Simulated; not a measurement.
# Y3Si2F: a trial structure relaxed, part 2 of 2

The task: take a trial cell of Y3Si2F to zero force and stress.

DFT PBE, scalar-relativistic, plane waves, PAW.

**4. Rough relaxation on the coarse mesh**

The input, input.yaml:

```yaml
crystal:
  lattice:
    - [5.99418068, 0.0, 0.0]
    - [-2.99709034, 5.19111274, 0.0]
    - [0.0, 0.0, 3.51809228]
  atoms:
    - { symbol: "Y", position: [0.0, 0.5, 0.0] }
    - { symbol: "Y", position: [0.5, 0.5, 0.0] }
    - { symbol: "Y", position: [0.5, 0.0, 0.0] }
    - { symbol: Si, position: [0.66666667, 0.33333333, 0.5] }
    - { symbol: Si, position: [0.33333333, 0.66666667, 0.5] }
    - { symbol: F, position: [0.0, 0.0, 0.5] }
basis:
  ecutwfc: 420
kpoints:
  mp_grid: { grid: [3, 3, 6] }
hamiltonian:
  xc: pbe
scf:
  occupations: { method: gaussian, width: 0.1 }
  lower_state_search: "off"
output:
  forces: true
  stress: true
  eigenvalues: true
relax:
  adjacent_minimum: "off"
  f_tol: 0.04
  max_steps: 70
  cell: { stress_tol: 0.4 }
```

On the command line:

```bash
$ dft run input.yaml --threads 1 --pin off --max-ram 2048MiB --backend cpu --events-out ev --progress --plain --runs-dir out
```

Log:

```text
Warning: RAYON_NUM_THREADS=1 ignored (pool sized by the plan → 1); use --threads N
Engine: dft, aarch64-unknown-linux-gnu
[... 5 set-up lines as earlier in the session ...]
  parameter kappa = 0.804
  parameter beta = 0.06672455060314922
  exchange = pbe_x(kappa = kappa, mu = beta*pi^2/3)
  correlation = pbe_c(beta = beta)
Crystal: 6 atoms, lattice volume = 109.471 Å³
Basis set: ecut = 420 eV, 2129 PW (Γ), exchange–correlation on 90×90×48 points (8 copies of the dense FFT grid, shifted against one another)
Bands: 30, of which v1, the nominal top of the filled ones, is band 24 counted from 1 (23 counted from 0)
[... 2 set-up lines as earlier in the session ...]
k-points: 12 of 54
Non-local potential: Y, projectors of the file, l = 0: 3, l = 1: 2, l = 2: 2, l = 3: 1
Non-local potential: Si, projectors of the file, l = 0: 2, l = 1: 2, l = 2: 2
Non-local potential: F, projectors of the file, l = 0: 2, l = 1: 2, l = 2: 1
PAW form: soft (Blöchl's): semilocal exchange-correlation on the pseudo side does not see the compensation charge
PAW one-centre angular grid: Y, 590 points (default); XC on 64 Gauss nodes
PAW one-centre angular grid: Si, 110 points (default); XC on 64 Gauss nodes
PAW one-centre angular grid: F, 110 points (default); XC on 64 Gauss nodes
Initial density: superposition of atomic densities (neutral atoms: chi_scale 0, normalization atom), corrected by the library's trained network
Initial wavefunctions: pseudopotential atomic-orbital guess
Functional: x = pbe(κ = 0.804, μ = 0.2195149727645171), c = pbe(β = 0.06672455060314922)
SCF iter   1: F=—  HF=-13618.538203 eV  |F-HF|=—  |Δ(HF+E_count)|=         —  Δρ=7.15e-3  dr2=6.02e-2  ethr=1.77e-3  ⟨swp⟩=6.3  Hψ=1677  notcnv=0
preconditioner: auto → LDOS  [metal: Δε(μ)=0.074 eV  Ē_g=13.815 eV  σ=0.100 eV  W_gap=0.38  n_scr=26 (ndim 8)  ℏωp=23.0 eV  f_vac=0.025  D(μ)=6.15/eV (n_scr^D=56)  β→1.0]
SCF iter   2: F=—  HF=-13618.532715 eV  |F-HF|=—  |Δ(HF+E_count)|=   5.49e-3  Δρ=2.82e-3  dr2=6.52e-3  ethr=1.25e-4  ⟨swp⟩=2.2  Hψ=640  notcnv=0  defer=5
SCF iter   3: F=—  HF=-13618.533512 eV  |F-HF|=—  |Δ(HF+E_count)|=   7.97e-4  Δρ=1.81e-3  dr2=2.92e-3  ethr=1.36e-5  ⟨swp⟩=2.0  Hψ=541  notcnv=0  defer=5
SCF iter   4: F=—  HF=-13618.533192 eV  |F-HF|=—  |Δ(HF+E_count)|=   3.19e-4  Δρ=6.84e-4  dr2=4.84e-4  ethr=6.09e-6  ⟨swp⟩=2.0  Hψ=522  notcnv=0  defer=5
SCF iter   5: F=—  HF=-13618.533120 eV  |F-HF|=—  |Δ(HF+E_count)|=   7.27e-5  Δρ=1.37e-4  dr2=1.50e-5  ethr=1.01e-6  ⟨swp⟩=2.0  Hψ=538  notcnv=0  defer=5
SCF iter   6: F=—  HF=-13618.533209 eV  |F-HF|=—  |Δ(HF+E_count)|=   8.96e-5  Δρ=2.91e-5  dr2=7.90e-7  ethr=3.13e-8  ⟨swp⟩=2.4  Hψ=614  notcnv=0  defer=5
SCF iter   7: F=-13618.533210 eV  HF=-13618.533210 eV  |F-HF|=4.67e-9  |Δ(HF+E_count)|=   6.26e-7  Δρ=6.07e-6  dr2=3.40e-8  ethr=2.08e-10  ⟨swp⟩=9.5  Hψ=1698  notcnv=0
SCF 1 converged in 7 iterations: F = -13618.533210 eV  dr2 = 3.40e-8
relax step   1: F+E_penalty+E_count = -13618.53320998 eV  Δ(F+E_penalty+E_count) = +0.000e0 eV  max|allowed force component| = 1.552e-17 eV/Å  Δτ_max = 0.0000 Å  P = +49.847 GPa  Ω = 109.471 Å³  (7 SCF iters, dr2 threshold 1.00e-7 eV, accepted)
Crystal: 6 atoms, lattice volume = 126.025 Å³
Basis set: ecut = 420 eV, 2473 PW (Γ), exchange–correlation on 90×90×48 points (8 copies of the dense FFT grid, shifted against one another)
Initial density: handed on by an earlier stage of this run
Initial wavefunctions: those handed on with the density
SCF iter   1: F=—  HF=-13623.361665 eV  |F-HF|=—  |Δ(HF+E_count)|=         —  Δρ=3.34e-2  dr2=2.79e0  ethr=3.10e-3  ⟨swp⟩=7.2  Hψ=1390  notcnv=0
preconditioner: auto → LDOS  [metal: Δε(μ)=0.008 eV  Ē_g=5.044 eV  σ=0.100 eV  W_gap=0.05  n_scr=32 (ndim 8)  ℏωp=15.5 eV  f_vac=0.055  D(μ)=1.72/eV (n_scr^D=6)  β→1.0]
SCF iter   2: F=—  HF=-13623.263055 eV  |F-HF|=—  |Δ(HF+E_count)|=   9.86e-2  Δρ=7.77e-2  dr2=6.96e0  ethr=3.10e-3  ⟨swp⟩=3.3  Hψ=733  notcnv=0  defer=10  recentre
SCF iter   3: F=—  HF=-13622.705464 eV  |F-HF|=—  |Δ(HF+E_count)|=   5.58e-1  Δρ=1.83e-2  dr2=6.96e-1  ethr=3.10e-3  ⟨swp⟩=2.9  Hψ=774  notcnv=0  defer=10
SCF iter   4: F=—  HF=-13622.514375 eV  |F-HF|=—  |Δ(HF+E_count)|=   1.91e-1  Δρ=2.09e-3  dr2=7.00e-3  ethr=1.45e-3  ⟨swp⟩=2.1  Hψ=613  notcnv=0  defer=9
SCF iter   5: F=—  HF=-13622.514323 eV  |F-HF|=—  |Δ(HF+E_count)|=   5.14e-5  Δρ=7.03e-4  dr2=9.28e-4  ethr=1.46e-5  ⟨swp⟩=2.0  Hψ=582  notcnv=0  defer=11
SCF iter   6: F=—  HF=-13622.514170 eV  |F-HF|=—  |Δ(HF+E_count)|=   1.53e-4  Δρ=2.08e-4  dr2=5.57e-5  ethr=1.93e-6  ⟨swp⟩=1.9  Hψ=411  notcnv=0  defer=11
SCF iter   7: F=—  HF=-13622.514515 eV  |F-HF|=—  |Δ(HF+E_count)|=   3.45e-4  Δρ=1.18e-4  dr2=2.11e-5  ethr=1.16e-7  ⟨swp⟩=2.1  Hψ=473  notcnv=0  defer=11
SCF iter   8: F=—  HF=-13622.514513 eV  |F-HF|=—  |Δ(HF+E_count)|=   2.58e-6  Δρ=2.84e-5  dr2=1.23e-6  ethr=4.40e-8  ⟨swp⟩=2.0  Hψ=422  notcnv=0  defer=11
SCF iter   9: F=-13622.514512 eV  HF=-13622.514512 eV  |F-HF|=3.67e-9  |Δ(HF+E_count)|=   1.24e-7  Δρ=2.54e-6  dr2=1.15e-8  ethr=1.25e-9  ⟨swp⟩=8.9  Hψ=1458  notcnv=0
SCF 2 converged in 9 iterations: F = -13622.514512 eV  dr2 = 1.15e-8
relax step   2: F+E_penalty+E_count = -13622.51451247 eV  Δ(F+E_penalty+E_count) = -3.981e0 eV  max|allowed force component| = 2.313e-18 eV/Å  Δτ_max = 0.0000 Å  P = +28.507 GPa  Ω = 126.025 Å³  energy of the carried Pulay correction = -1.211e-2 eV  (9 SCF iters, dr2 threshold 6.00e-7 eV, accepted)
Crystal: 6 atoms, lattice volume = 141.193 Å³
Basis set: ecut = 420 eV, 2749 PW (Γ), exchange–correlation on 90×90×48 points (8 copies of the dense FFT grid, shifted against one another)
SCF iter   1: F=—  HF=-13625.145719 eV  |F-HF|=—  |Δ(HF+E_count)|=         —  Δρ=2.54e-2  dr2=1.83e0  ethr=3.10e-3  ⟨swp⟩=6.8  Hψ=1383  notcnv=0
preconditioner: auto → LDOS  [metal: Δε(μ)=0.089 eV  Ē_g=4.713 eV  σ=0.100 eV  W_gap=0.46  n_scr=32 (ndim 8)  ℏωp=14.7 eV  f_vac=0.069  D(μ)=1.04/eV (n_scr^D=6)  β→1.0]
SCF iter   2: F=—  HF=-13632.254155 eV  |F-HF|=—  |Δ(HF+E_count)|=    7.11e0  Δρ=3.07e-1  dr2=2.00e2  ethr=3.10e-3  ⟨swp⟩=3.9  Hψ=758  notcnv=0  defer=12  recentre
SCF iter   3: F=—  HF=-13624.994969 eV  |F-HF|=—  |Δ(HF+E_count)|=    7.26e0  Δρ=2.16e-2  dr2=1.34e0  ethr=3.10e-3  ⟨swp⟩=3.6  Hψ=915  notcnv=0  defer=7
SCF iter   4: F=—  HF=-13624.801677 eV  |F-HF|=—  |Δ(HF+E_count)|=   1.93e-1  Δρ=1.52e-2  dr2=7.14e-1  ethr=2.80e-3  ⟨swp⟩=1.6  Hψ=464  notcnv=0  defer=5
SCF iter   5: F=—  HF=-13624.643795 eV  |F-HF|=—  |Δ(HF+E_count)|=   1.58e-1  Δρ=6.27e-3  dr2=1.59e-1  ethr=1.49e-3  ⟨swp⟩=2.0  Hψ=433  notcnv=0  defer=6
SCF iter   6: F=—  HF=-13624.637171 eV  |F-HF|=—  |Δ(HF+E_count)|=   6.62e-3  Δρ=1.05e-2  dr2=2.27e-1  ethr=3.32e-4  ⟨swp⟩=2.2  Hψ=632  notcnv=0  defer=12
SCF iter   7: F=—  HF=-13624.660583 eV  |F-HF|=—  |Δ(HF+E_count)|=   2.34e-2  Δρ=1.22e-2  dr2=3.41e-1  ethr=3.32e-4  ⟨swp⟩=1.0  Hψ=438  notcnv=0  defer=12
SCF iter   8: F=—  HF=-13624.623499 eV  |F-HF|=—  |Δ(HF+E_count)|=   3.71e-2  Δρ=6.97e-3  dr2=1.25e-1  ethr=3.32e-4  ⟨swp⟩=1.8  Hψ=370  notcnv=0  defer=12
SCF iter   9: F=—  HF=-13624.597487 eV  |F-HF|=—  |Δ(HF+E_count)|=   2.60e-2  Δρ=8.30e-4  dr2=1.69e-3  ethr=2.59e-4  ⟨swp⟩=1.5  Hψ=472  notcnv=0  defer=10
SCF iter  10: F=—  HF=-13624.597078 eV  |F-HF|=—  |Δ(HF+E_count)|=   4.09e-4  Δρ=3.37e-4  dr2=1.81e-4  ethr=3.52e-6  ⟨swp⟩=2.0  Hψ=440  notcnv=0  defer=11
SCF iter  11: F=—  HF=-13624.597463 eV  |F-HF|=—  |Δ(HF+E_count)|=   3.84e-4  Δρ=7.76e-5  dr2=1.08e-5  ethr=3.78e-7  ⟨swp⟩=2.0  Hψ=434  notcnv=0  defer=11
SCF iter  12: F=-13624.597461 eV  HF=-13624.597461 eV  |F-HF|=1.22e-7  |Δ(HF+E_count)|=   1.55e-6  Δρ=1.04e-5  dr2=1.94e-7  ethr=1.25e-9  ⟨swp⟩=8.2  Hψ=1876  notcnv=0
SCF 3 converged in 12 iterations: F = -13624.597461 eV  dr2 = 1.94e-7
relax step   3: F+E_penalty+E_count = -13624.59746120 eV  Δ(F+E_penalty+E_count) = -2.083e0 eV  max|allowed force component| = 2.988e-17 eV/Å  Δτ_max = 0.0000 Å  P = +15.193 GPa  Ω = 141.193 Å³  energy of the carried Pulay correction = -2.194e-2 eV  (12 SCF iters, dr2 threshold 6.00e-7 eV, accepted)
[... 15 lines left out ...]
relax step   4: F+E_penalty+E_count = -13625.63432743 eV  Δ(F+E_penalty+E_count) = -1.037e0 eV  max|allowed force component| = 1.465e-17 eV/Å  Δτ_max = 0.0000 Å  P = +6.323 GPa  Ω = 155.337 Å³  energy of the carried Pulay correction = -3.023e-2 eV  (9 SCF iters, dr2 threshold 6.00e-7 eV, accepted)
[... 14 lines left out ...]
relax step   5: F+E_penalty+E_count = -13625.95092494 eV  Δ(F+E_penalty+E_count) = -3.166e-1 eV  max|allowed force component| = 1.465e-17 eV/Å  Δτ_max = 0.0000 Å  P = +0.985 GPa  Ω = 166.808 Å³  energy of the carried Pulay correction = -3.653e-2 eV  (7 SCF iters, dr2 threshold 6.00e-7 eV, accepted)
[... 11 lines left out ...]
relax step   6: F+E_penalty+E_count = -13625.95669721 eV  Δ(F+E_penalty+E_count) = -5.772e-3 eV  max|allowed force component| = 2.949e-17 eV/Å  Δτ_max = 0.0000 Å  P = -0.042 GPa  Ω = 168.982 Å³  energy of the carried Pulay correction = -3.758e-2 eV  (6 SCF iters, dr2 threshold 6.00e-7 eV, accepted)
[... 15 lines left out ...]
relax step   7: F+E_penalty+E_count = -13626.47575933 eV  Δ(F+E_penalty+E_count) = -5.191e-1 eV  max|allowed force component| = 3.200e-17 eV/Å  Δτ_max = 0.0000 Å  P = +3.150 GPa  Ω = 168.982 Å³  stress off target by 3.86e0 GPa  SCF on the basis re-selected at this cell (its energy is not comparable with the rows above)  (9 SCF iters)
[... 14 lines left out ...]
relax step   8: F+E_penalty+E_count = -13626.59488989 eV  Δ(F+E_penalty+E_count) = -1.191e-1 eV  max|allowed force component| = 2.718e-17 eV/Å  Δτ_max = 0.0000 Å  P = +0.973 GPa  Ω = 176.692 Å³  energy of the carried Pulay correction = -4.704e-3 eV  (8 SCF iters, dr2 threshold 6.00e-7 eV, accepted)
[... 13 lines left out ...]
relax step   9: F+E_penalty+E_count = -13626.60464558 eV  Δ(F+E_penalty+E_count) = -9.756e-3 eV  max|allowed force component| = 9.252e-18 eV/Å  Δτ_max = 0.0000 Å  P = -0.122 GPa  Ω = 181.071 Å³  energy of the carried Pulay correction = -8.272e-3 eV  (8 SCF iters, dr2 threshold 6.00e-7 eV, accepted)
iter 1 solved again at ethr=1.03e-7 eV; its pass at ethr=3.10e-3 eV (dr2=4.94e-5 eV) is discarded
SCF iter   1: F=—  HF=-13626.614743 eV  |F-HF|=—  |Δ(HF+E_count)|=         —  Δρ=3.85e-4  dr2=4.54e-5  ethr=1.03e-7  ⟨swp⟩=4.2  Hψ=2643  notcnv=0
preconditioner: auto → Resta (q_TF=auto, 2.187 Å⁻¹)  ε∞=12.5  [insulator: Δε(μ)=0.192 eV  Ē_g=3.819 eV  σ=0.100 eV  W_gap=0.83  n_scr=32 (ndim 8)  ℏωp=12.9 eV  f_vac=0.075  D(μ)=0.35/eV (n_scr^D=0)  ε∞_Penn≈12.5]
SCF iter   2: F=—  HF=-13626.614965 eV  |F-HF|=—  |Δ(HF+E_count)|=   2.22e-4  Δρ=1.90e-4  dr2=3.69e-5  ethr=9.46e-8  ⟨swp⟩=2.0  Hψ=498  notcnv=0
SCF iter   3: F=—  HF=-13626.615012 eV  |F-HF|=—  |Δ(HF+E_count)|=   4.65e-5  Δρ=1.14e-4  dr2=3.40e-6  ethr=7.68e-8  ⟨swp⟩=2.0  Hψ=489  notcnv=0
SCF iter   4: F=—  HF=-13626.615034 eV  |F-HF|=—  |Δ(HF+E_count)|=   2.29e-5  Δρ=4.80e-5  dr2=6.47e-7  ethr=7.08e-9  ⟨swp⟩=2.0  Hψ=498  notcnv=0
SCF iter   5: F=—  HF=-13626.615039 eV  |F-HF|=—  |Δ(HF+E_count)|=   5.02e-6  Δρ=9.93e-6  dr2=3.18e-8  ethr=1.35e-9  ⟨swp⟩=2.0  Hψ=498  notcnv=0
SCF iter   6: F=-13626.615040 eV  HF=-13626.615040 eV  |F-HF|=2.49e-9  |Δ(HF+E_count)|=   2.32e-7  Δρ=9.10e-7  dr2=8.54e-10  ethr=8.00e-12  ⟨swp⟩=3.9  Hψ=1430  notcnv=0
SCF 10 converged in 6 iterations: F = -13626.615040 eV  dr2 = 8.54e-10
relax step  10: F+E_penalty+E_count = -13626.61503973 eV  Δ(F+E_penalty+E_count) = -1.039e-2 eV  max|allowed force component| = 1.253e-17 eV/Å  Δτ_max = 0.0000 Å  P = -0.089 GPa  Ω = 181.071 Å³  stress off target by 1.19e-1 GPa  SCF on the basis re-selected at this cell (its energy is not comparable with the rows above)  (6 SCF iters)
basis re-selected at this cell: Δ(F+E_penalty+E_count) = -1.039e-2 eV, ΔP = +0.033 GPa vs the last step (what re-selecting the basis moved, of the pressure what is left beyond the Pulay correction that the steps carried, after the strain that the cell walked since its last selection, with what the two solves' SCF thresholds leave and, on support functions, any second-order correction that the steps lacked; it is no measure of the basis error at this ecutwfc). This SCF's stress stands 1.19e-1 GPa from its target on what of the cell is left free (relax.cell.stress_tol is 4.00e-1 GPa) and its largest allowed force component is 1.25e-17 eV/Å (relax.f_tol is 4.00e-2 eV/Å): within both
SCF converged after 6 iterations
Free energy (F): -13626.615040 eV
Harris-Foulkes:  -13626.615040 eV  (|F-HF|=2.49e-9)
Internal energy: -13626.613261 eV  (E = F + TS)
E sigma→0 (E₀):  -13626.614150 eV
Entropy (-TS):   -0.001779 eV (-0.296 meV/atom)
Fermi energy:    5.599662 eV
--- Per-component energies (eV) ---
  E_band       = -499.825975
  E_kinetic    = 1196.741207
  E_local      = -3086.523105  (includes V_loc(G=0)·N_el)
  E_nonlocal   = 275.338855
  E_hartree    = 1067.651326
  E_xc         = -709.286356
  E_vxc        = -791.440422  (∫ρ·V_xc dr)
  E_paw        = -9701.075846  (= ΣΔE_a)
  E_vpaw       = -229.247267  (= ΣTr[D̂ρ^β])
  E_aug_tail   = 0.002051  (compensation charges beyond the density's cutoff)
  E_ewald      = -2669.461393
  E_smearing   = -0.001779  (= −TS)
  E_closure    = -0.000000  (closes the sum)
  Σ components = -13626.615040   (vs F -13626.615040, Δ=0.00e0)
--- Forces (eV/Å), atoms counted from 1 ---
  atom   1  Y     -0.00000000     0.00000000     0.00000000
  atom   2  Y      0.00000000    -0.00000000     0.00000000
  atom   3  Y     -0.00000000    -0.00000000     0.00000000
  atom   4  Si     0.00000000    -0.00000000     0.00000000
  atom   5  Si     0.00000000     0.00000000     0.00000000
  atom   6  F      0.00000000     0.00000000     0.00000000
  max |Σ_I F_I| component: 4.63e-18 eV/Å
--- Stress (GPa, compression-positive) ---
       -0.118555       0.000000       0.000000
        0.000000      -0.118555       0.000000
        0.000000       0.000000      -0.029647
  P = ⅓ Tr σ = -0.0889 GPa (-0.889 kbar)
--- Band table (eV; the first three rows and the last of 12) ---
  k-point 0: bands = ["-37.4575", "-37.4365", "-37.4365", "-17.7249", "-17.7249", "-17.6187", "-17.5356", "-17.2598", "-17.2334", "-17.2334", "-17.2242", "-17.2242", "-14.2481", "-2.4275", "-0.6936", "2.6226", "2.6226", "3.8460", "3.8460", "4.3872", "4.4984", "4.8673", "5.5050", "5.5050", "5.7915", "5.8078", "5.8078", "7.3035", "7.6899", "7.6899"]
  k-point 1: bands = ["-37.4545", "-37.4336", "-37.4336", "-17.7200", "-17.7200", "-17.6150", "-17.5239", "-17.3149", "-17.2730", "-17.2730", "-17.2277", "-17.2277", "-14.2437", "-2.0989", "-0.8313", "3.0388", "3.0388", "3.8254", "3.8254", "4.2026", "4.3112", "4.4181", "5.0077", "5.0077", "5.9149", "6.0133", "6.0133", "7.4253", "8.0869", "8.0869"]
  k-point 2: bands = ["-37.4485", "-37.4279", "-37.4279", "-17.7102", "-17.7102", "-17.6075", "-17.5003", "-17.4227", "-17.3691", "-17.3691", "-17.2162", "-17.2162", "-14.2349", "-1.2222", "-1.1001", "2.6607", "3.6871", "3.6871", "3.9748", "4.1163", "4.1163", "4.3223", "4.4778", "4.4778", "6.2426", "6.2426", "6.4585", "7.2685", "7.2685", "8.1187"]
  k-point 11: bands = ["-37.4353", "-37.4353", "-37.4251", "-17.6962", "-17.6540", "-17.6540", "-17.4461", "-17.4461", "-17.4164", "-17.3525", "-17.3525", "-17.2208", "-14.2306", "-0.8686", "-0.8686", "2.6488", "2.6488", "3.8949", "3.9267", "3.9267", "4.2108", "4.3758", "4.6495", "4.6495", "6.3510", "6.8205", "6.8205", "7.4018", "7.4018", "7.4996"]
--- Relaxed structure (8 steps of the walk, 8 accepted, 2 SCFs on fresh bases) ---
  F+E_penalty+E_count = -13626.61503973 eV   max|allowed force component| = 1.253e-17 eV/Å   (the final SCF, on the basis selected at the relaxed cell)
  cell:  # Å, volume = 181.0711 Å³
    - [7.448533980189515, 0.0, 0.0]
    - [-3.7242669900947574, 6.450619647795736, 0.0]
    - [0.0, 0.0, 3.7685721650083335]
  atoms:
    - { symbol: Y, position: [0.0, 0.5, 0.0] }
    - { symbol: Y, position: [0.5, 0.5, 0.0] }
    - { symbol: Y, position: [0.5, 5.9257778795732185e-36, 0.0] }
    - { symbol: Si, position: [0.6666666666666666, 0.3333333333333333, 0.5] }
    - { symbol: Si, position: [0.3333333333333333, 0.6666666666666666, 0.5] }
    - { symbol: F, position: [6.370065066822395e-35, 7.471632978592317e-36, 0.5] }
```

Wall time 72 s (1 thread of Arm Neoverse N1, shared host); peak memory 0.42 GiB.

The steps of the relaxation:

```
step  energy from step 1 (eV/cell)  largest force component (eV/Å)  pressure (GPa)  volume (Å³)
   1                        0.0000                          0.0000           49.85       109.47
   2                       -3.9813                          0.0000           28.51       126.02
   3                       -6.0643                          0.0000           15.19       141.19
   4                       -7.1011                          0.0000            6.32       155.34
   5                       -7.4177                          0.0000            0.98       166.81
   6                       -7.4235                          0.0000           -0.04       168.98
   7                       -7.9425                          0.0000            3.15       168.98
   8                       -8.0617                          0.0000            0.97       176.69
   9                       -8.0714                          0.0000           -0.12       181.07
  10                       -8.0818                          0.0000           -0.09       181.07
```

Step 1 is the start. Steps 7, 10 each repeat the geometry before them on a plane-wave basis chosen anew, so the energy can jump there without any move.

|  | before | after | change |
| --- | --- | --- | --- |
| a (Å) | 5.994 | 7.449 | +24.3 % |
| b (Å) | 5.994 | 7.449 | +24.3 % |
| c (Å) | 3.518 | 3.769 | +7.1 % |
| volume (Å³/atom) | 18.25 | 30.18 | +65.4 % |
| shortest distance (Å) | 2.467 | 2.859 | +15.9 % |
| space group (0.01 Å) | P6/mmm | P6/mmm | same |

Forces and stress were held to the start's 24 operations: a distortion of lower symmetry was not tested.

**5. Final relaxation**

The end of the coarse run is made exact in the group found at a tolerance of 0.06 Å and reduced to its primitive cell.

The input, input.yaml:

```yaml
crystal:
  lattice:
    - [7.4485339802, 0.0, 0.0]
    - [-3.7242669901, 6.4506196478, 0.0]
    - [0.0, 0.0, 3.768572165]
  atoms:
    - { symbol: "Y", position: [0.0, 0.5, 0.0] }
    - { symbol: "Y", position: [0.5, 0.5, 0.0] }
    - { symbol: "Y", position: [0.5, 0.0, 0.0] }
    - { symbol: Si, position: [0.6666666667, 0.3333333333, 0.5] }
    - { symbol: Si, position: [0.3333333333, 0.6666666667, 0.5] }
    - { symbol: F, position: [0.0, 0.0, 0.5] }
basis:
  ecutwfc: 420
kpoints:
  mp_grid: { grid: [6, 6, 10] }
hamiltonian:
  xc: pbe
scf:
  occupations: { method: gaussian, width: 0.01 }
output:
  forces: true
  stress: true
  eigenvalues: true
relax:
  adjacent_minimum: "off"
  f_tol: 0.01
  max_steps: 80
  cell: { stress_tol: 0.05 }
```

On the command line:

```bash
$ dft run input.yaml --threads 1 --pin off --max-ram 2048MiB --backend cpu --events-out ev --progress --plain --runs-dir out
```

Log (excerpt; [...] marks lines left out):

```text
Warning: RAYON_NUM_THREADS=1 ignored (pool sized by the plan → 1); use --threads N
[...]
[... 5 set-up lines as earlier in the session ...]
[...]
Crystal: 6 atoms, lattice volume = 181.071 Å³
Basis set: ecut = 420 eV, 3529 PW (Γ), exchange–correlation on 100×100×54 points (8 copies of the dense FFT grid, shifted against one another)
Bands: 30, of which v1, the nominal top of the filled ones, is band 24 counted from 1 (23 counted from 0)
[... 1 set-up line as earlier in the session ...]
Space group: P6/mmm (ITA 191), of the structure as read, at distance tolerance 5.7e-5 Å
k-points: 42 of 360
[...]
        0.004272       0.000000       0.000000
        0.000000       0.004272       0.000000
        0.000000       0.000000      -0.006725
  P = ⅓ Tr σ = 0.0006 GPa (0.006 kbar)
--- Band table (eV; the first three rows and the last of 42) ---
[...]
--- Relaxed structure (3 steps of the walk, 3 accepted, 1 SCFs on fresh bases) ---
  F+E_penalty+E_count = -13626.63351706 eV   max|allowed force component| = 5.590e-18 eV/Å   (the final SCF, on the basis selected at the relaxed cell)
  cell:  # Å, volume = 180.5593 Å³
    - [7.44376152192907, 0.0, 0.0]
    - [-3.721880760964535, 6.44648657770369, 0.0]
    - [0.0, 0.0, 3.7627402416891202]
  atoms:
    - { symbol: Y, position: [0.0, 0.5, 0.0] }
    - { symbol: Y, position: [0.5, 0.5, 0.0] }
    - { symbol: Y, position: [0.5, -5.5980957534154084e-36, 0.0] }
    - { symbol: Si, position: [0.6666666666666667, 0.3333333333333333, 0.49999999999999994] }
    - { symbol: Si, position: [0.33333333333333337, 0.6666666666666669, 0.49999999999999994] }
    - { symbol: F, position: [3.3156271110402686e-36, -7.464127671220545e-36, 0.49999999999999994] }
```

Run time: 1.8 min. Hardware: 1 thread of Arm Neoverse N1, shared host; peak memory 0.5 GiB.

Step by step:

| step | energy from step 1 (eV/cell) | largest force component (eV/Å) | pressure (GPa) | volume (Å³) |
| --- | --- | --- | --- | --- |
| 1 | 0.0000 | 0.0000 | -0.15 | 181.07 |
| 2 | -0.0005 | 0.0000 | 0.10 | 180.28 |
| 3 | -0.0005 | 0.0000 | 0.00 | 180.56 |
| 4 | -0.0003 | 0.0000 | 0.00 | 180.56 |

Step 1 is the start. Step 4 repeats the geometry before it on a plane-wave basis chosen anew for that cell, so its energy need not be comparable with the rows above.

|  | before | after | change |
| --- | --- | --- | --- |
| a (Å) | 7.449 | 7.444 | -0.1 % |
| b (Å) | 7.449 | 7.444 | -0.1 % |
| c (Å) | 3.769 | 3.763 | -0.2 % |
| volume (Å³/atom) | 30.18 | 30.09 | -0.3 % |
| shortest distance (Å) | 2.859 | 2.856 | -0.1 % |
| space group (0.01 Å) | P6/mmm | P6/mmm | same |

The run keeps the 24 symmetry operations of the start, so it could not have lowered the symmetry.

**6. Summary of results**

What follows sums up all 2 parts. Changes of volume or cell count from the first structure of part 1.

| quantity | value |
| --- | --- |
| symmetry at the end (tolerance 0.02 Å) | space group P6/mmm (No. 191) |
| conventional cell | a = 7.444 Å, b = 7.444 Å, c = 3.763 Å, α = 90.00°, β = 90.00°, γ = 120.00° |
| volume | 30.09 Å³/atom |
| energy over the elements (uncorrected; H, N, O, F and Cl as molecules) | -0.57 eV/atom |
| gap on the mesh | 0.20 eV |

The space group P6/mmm (No. 191) is kept, and the volume per atom grows by 64.9 % from the first guess. A negative formation energy is needed for stability but isn't enough; other structures and compounds were not set against it here. No finished test with a distortion of lower symmetry is shown, so the end may be a saddle point. Other magnetic orders were not searched.
